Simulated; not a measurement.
# Cd3Hg2Se5: a trial structure relaxed

Where does this trial cell of Cd3Hg2Se5 go when cell and atoms are let free?

Program: an electronic-structure code. Level of theory: DFT PBE, scalar-relativistic, plane waves, PAW. These are calculated values, not measurements.

## (1) The system as given

It takes space group I-4m2 (No. 119, tetragonal). The conventional cell has a = 4.229 Å, b = 4.229 Å, c = 29.902 Å, α = 90.00°, β = 90.00°, γ = 90.00°. Cd (site symmetry -4m2) has 4 Se at 2.59 Å in its first shell of neighbours. Cd (site symmetry 2mm) is surrounded by 4 Se at 2.59 Å. Hg (site symmetry 2mm) has 4 Se at 2.59 Å in its first shell of neighbours. Se (site symmetry 2mm) has 2 Hg at 2.59 Å and 2 Cd at 2.59 Å in its first shell of neighbours. Around Se (site symmetry 2mm) lie 2 Cd at 2.59 Å and 2 Hg at 2.59 Å. Around Se (site symmetry -4m2) lie 4 Cd at 2.59 Å.

As a file:

```
Cd Hg Se
1.0
    -2.11436    2.11436   14.95077
     2.11436   -2.11436   14.95077
     2.11436    2.11436  -14.95077
Cd Hg Se
3 2 5
Direct
  0.00000 0.00000 0.00000
  0.20000 0.20000 0.00000
  0.80000 0.80000 0.00000
  0.60000 0.60000 0.00000
  0.40000 0.40000 0.00000
  0.55000 0.05000 0.50000
  0.15000 0.65000 0.50000
  0.75000 0.25000 0.50000
  0.35000 0.85000 0.50000
  0.95000 0.45000 0.50000
```

The start is an ordering of an alloy on its end members' structure types: elements ordered on the sites of the HgSe type, Cd/Hg on Hg (I-4m2, No. 119).

## (2) A first look at the guess

input.yaml reads:

```yaml
crystal:
  lattice:
    - [-2.11435845, 2.11435845, 14.95077201]
    - [2.11435845, -2.11435845, 14.95077201]
    - [2.11435845, 2.11435845, -14.95077201]
  atoms:
    - { symbol: Cd, position: [0.0, 0.0, 0.0] }
    - { symbol: Cd, position: [0.2, 0.2, 0.0] }
    - { symbol: Cd, position: [0.8, 0.8, 0.0] }
    - { symbol: Hg, position: [0.6, 0.6, 0.0] }
    - { symbol: Hg, position: [0.4, 0.4, 0.0] }
    - { symbol: Se, position: [0.55, 0.05, 0.5] }
    - { symbol: Se, position: [0.15, 0.65, 0.5] }
    - { symbol: Se, position: [0.75, 0.25, 0.5] }
    - { symbol: Se, position: [0.35, 0.85, 0.5] }
    - { symbol: Se, position: [0.95, 0.45, 0.5] }
basis:
  ecutwfc: 420
kpoints:
  mp_grid: { grid: [6, 6, 6] }
hamiltonian:
  xc: pbe
scf:
  occupations: { method: gaussian, width: 0.1 }
  lower_state_search: "off"
output:
  forces: true
  stress: true
  eigenvalues: true
```

Run with:

```bash
dft run input.yaml --threads 4 --pin off --max-ram 8192MiB --backend cpu --events-out ev --progress --plain --runs-dir out
```

Standard output, cut to the lines that bear on the results:

```text
[...]
SCF converged after 7 iterations
Free energy (F): -79739.601841 eV
[...]
E sigma→0 (E₀):  -79739.601312 eV
Entropy (-TS):   -0.001058 eV (-0.106 meV/atom)
Fermi energy:    8.939909 eV
[...]
--- Forces (eV/Å), atoms counted from 1 ---
  atom   1  Cd    -0.00000000     0.00000000     0.00000000
  atom   2  Cd    -0.00000000     0.00000000     0.00020024
  atom   3  Cd    -0.00000000     0.00000000    -0.00020024
  atom   4  Hg    -0.00000000     0.00000000     0.00193167
  atom   5  Hg    -0.00000000     0.00000000    -0.00193167
  atom   6  Se     0.00000000     0.00000000    -0.22287829
  atom   7  Se     0.00000000     0.00000000     0.22089226
  atom   8  Se     0.00000000    -0.00000000     0.00000000
[...]
--- Stress (GPa, compression-positive) ---
        6.998575      -0.000000       0.000000
       -0.000000       6.998575      -0.000000
        0.000000      -0.000000       6.898317
  P = ⅓ Tr σ = 6.9652 GPa (69.652 kbar)
--- Band table (eV; the first three rows and the last of 30) ---
[...]
```

It took 17 s on 4 threads of Arm Neoverse V2, shared host; peak memory 1.2 GiB.

A guess like this is first relaxed loosely on the coarse mesh.

(Part 1 of 3 ends here.)
